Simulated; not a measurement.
# AlN: varying the input, part 2 of 2

The task: vary one input for AlN at random, run each variation, and where one fails, undo its changes one group at a time.

DFT PBE, scalar-relativistic, plane waves, PAW for the reference; the trials change it, as their inputs show. The steps go on from the part before.

These settings were drawn at random to show what each does; none of the numbers is a converged property of the crystal.

The input of step 2, to which the differences refer:

```yaml
crystal:
  lattice:
    - [0.0, 2.034518, 2.034518]
    - [2.034518, 0.0, 2.034518]
    - [2.034518, 2.034518, 0.0]
  atoms:
    - { symbol: Al, position: [0.5, 0.5, 0.5] }
    - { symbol: "N", position: [0.0, 0.0, 0.0] }
basis:
  ecutwfc: 420
kpoints:
  mp_grid: { grid: [6, 6, 6] }
hamiltonian:
  xc: pbe
scf:
  occupations: { method: gaussian, width: 0.1 }
output:
  forces: true
  stress: true
  eigenvalues: true
```

### Step 9. Trial 6, with the dispersion correction set back

Contents of input.yaml:

```yaml
crystal:
  lattice:
    - [0.0, 2.034518, 2.034518]
    - [2.034518, 0.0, 2.034518]
    - [2.034518, 2.034518, 0.0]
  atoms:
    - { symbol: Al, position: [1.008, 0.649, 1.364] }
    - { symbol: "N", position: [0.508, 0.149, 0.864], spin: -2.0 }
basis:
  ecutwfc: 420
kpoints:
  mp_grid: { grid: [6, 6, 6] }
hamiltonian:
  xc: pbe
  hubbard: { sites: [{ species: "N", l: p, u_eff: 1.2 }] }
scf:
  occupations: { method: gaussian, width: 0.1 }
  lower_state_search: "off"
  max_iter: 84
output:
  forces: true
  stress: true
  eigenvalues: true
  populations: true
magnetization:
  spin_polarized: true
```

Command:

```sh
$ dft run input.yaml --threads 1 --pin off --max-ram 1331MiB --backend cpu --events-out ev --progress --plain --runs-dir out
```

Standard output (excerpt; [...] marks lines left out):

```text
Warning: RAYON_NUM_THREADS=1 ignored (pool sized by the plan → 1); use --threads N
Al: projections on atomic orbitals take those of the free atom [Ne] 3s2 3p1, of charge +0.00 (hamiltonian.pseudopotentials.projection_atoms); the dataset's partial waves leave at most 3.3e-8 of an orbital's norm unspanned inside its sphere
N: projections on atomic orbitals take those of the free atom [He] 2s2 2p3, of charge +0.00 (hamiltonian.pseudopotentials.projection_atoms); the dataset's partial waves leave at most 9.3e-9 of an orbital's norm unspanned inside its sphere
[...]
Pseudopotentials: kind: paw
Pseudopotential: Al, paw, valence charge 3, recommended cutoff 420 eV (normal), Al.paw
Pseudopotential: N, paw, valence charge 5, recommended cutoff 420 eV (normal), N.paw
Functional definition: PBE
[...]
Crystal: 2 atoms, lattice volume = 16.843 Å³
Basis set: ecut = 420 eV, 331 PW (Γ), exchange–correlation on 40×40×40 points (8 copies of the dense FFT grid, shifted against one another)
[...]
WARN: the starting moments were not kept: the SCF closed with an absolute magnetisation of 5.3e-7 μB, where they sum to 2 μB in size (1 site). That is at most 0.1 of that sum. Measured as dr2_m measures the in/out step, that magnetisation stands 7.4e-14 eV from none, at or under the [...]
SCF converged after 14 iterations
Magnetization: 0.0000 μB (4.0000 up, 4.0000 down)
Absolute magnetization: 0.0000 μB (∫|ρ↑−ρ↓|, with the PAW one-centre terms)
Spin contamination: 0.0000 ħ² per cell (⟨S²⟩ above its minimum at these occupations)
Per-site moments (μB) at R_I (Å): [(-2.0921968754811686e-8, 0.8392386749999997), (-1.9115475573380826e-7, 0.8392386749999997)]
Free energy (F): -923.255566 eV
[...]
E sigma→0 (E₀):  -923.255566 eV
Fermi energy:    13.084119 eV
[...]
--- Forces (eV/Å), atoms counted from 1 ---
  atom   1  Al     0.00000000     0.00000000     0.00000000
  atom   2  N      0.00000000     0.00000000    -0.00000000
[...]
--- Stress (GPa, compression-positive) ---
       -1.608788      -0.000000      -0.000000
        0.000000      -1.608788      -0.000000
       -0.000000       0.000000      -1.608788
  P = ⅓ Tr σ = -1.6088 GPa (-16.088 kbar)
--- Band table (eV; the first three rows and the last of 32) ---
  k-point 0 ↑: bands = ["-6.3490", "10.7613", "10.7613", "10.7613", "16.4170", "23.0098", "23.0098", "23.0098", "28.1677"]
[...]
Occupation matrices written to <dir>
--- Löwdin populations: 2 sites ---
  site symbol       q [e]    m [muB]
     0     Al      1.8983     0.0000
     1      N      6.0251    -0.0000
  spilling = 0.009574 (of n_electrons = 8.000000)
```

Run time: 4.9 s. Hardware: 1 thread of an x86-64 CPU, shared host; peak memory 0.27 GiB.

The run converges in 14 SCF iterations on 16 irreducible k-points: pressure -1.61 GPa, gap between the k-points 4.65 eV, cell moment 0.00 μB. It warns that the starting moments were lost. Under a U the state reached may not be the lowest.

### Step 10. Trial 7

input.yaml: that of step 2 with these lines changed.

```diff
@@ -11,3 +11,3 @@
 kpoints:
-  mp_grid: { grid: [6, 6, 6] }
+  mp_grid: { kspacing: 0.81 }
 hamiltonian:
@@ -15,3 +15,3 @@
 scf:
-  occupations: { method: gaussian, width: 0.1 }
+  occupations: { method: cold, width: 0.0041 }
 output:
```

Command:

```sh
$ dft run input.yaml --threads 1 --pin off --max-ram 1331MiB --backend cpu --events-out ev --progress --plain --runs-dir out
```

Standard output (excerpt; [...] marks lines left out):

```text
[...]
SCF converged after 5 iterations
Stability not checked: this state was not tested for a lower state beside it, because cold or Methfessel-Paxton smearing, or corrected tetrahedra, fill the levels in a way that the test cannot read (fill_not_monotonic; see scf.lower_state_search)
Free energy (F): -923.834077 eV
[...]
E sigma→0 (E₀):  -923.834077 eV
Fermi energy:    13.214145 eV
Step filling:    the computed levels leave a gap of 4.3950 eV = 1072.0 smearing widths at the electron count; against every level under it full and every level over it empty, smearing changes F+E_penalty+E_count by +0.00e0 meV and its σ→0 estimate by +0.00e0 meV
[...]
--- Forces (eV/Å), atoms counted from 1 ---
  atom   1  Al     0.00000000    -0.00000000     0.00000000
  atom   2  N     -0.00000000     0.00000000    -0.00000000
[...]
--- Stress (GPa, compression-positive) ---
        0.316215      -0.000000       0.000000
       -0.000000       0.316215      -0.000000
        0.000000      -0.000000       0.316215
  P = ⅓ Tr σ = 0.3162 GPa (3.162 kbar)
--- Band table (eV; the first three rows and the last of 8) ---
  k-point 0: bands = ["-6.3736", "11.0137", "11.0137", "11.0137", "16.3922", "23.0108", "23.0108", "23.0108"]
[...]
```

Run time: 1.6 s. Hardware: 1 thread of an x86-64 CPU, shared host; peak memory 0.26 GiB.

The run converges in 5 SCF iterations on 8 irreducible k-points: energy 38.7 meV per atom above the reference, pressure 0.32 GPa, gap between the k-points 4.40 eV.

### Step 11. Results

What follows sums up all 2 parts.

| trial | keys drawn | first outcome | set back | last run, energy against the reference (per atom) | its CPU time |
| --- | --- | --- | --- | --- | --- |
| 1 | the dispersion correction, the wavefunction cutoff, the SCF limits, the k-points, the spin settings, the task, the functional | converged | none | n/a | 1.7 s |
| 2 | the band count, the dispersion correction, the SCF limits, the k-points, the occupations, the potentials, the functional | converged | none | n/a | 2 s |
| 3 | the structure | converged | none | 3.52 eV | 1.4 s |
| 4 | the potentials | converged | none | n/a | 1.5 s |
| 5 | the wavefunction cutoff, the density cutoff, the grid and accuracy keys | converged | none | -2.23 meV | 1.2 s |
| 6 | the Hubbard term, the structure, the dispersion correction, the spin settings | refused | the dispersion correction | n/a | 3.4 s |
| 7 | the k-points, the occupations | converged | none | 38.7 meV | 0.79 s |

Of the 7 drawn inputs in this table 6 converged at once. Energies (at zero smearing) are compared only where functional, U, dispersion, potentials, charge, fields and number of atoms are the reference's. The inputs are trials, many of them unsound on purpose. Their numbers show the effect of the settings and aren't properties of the material.
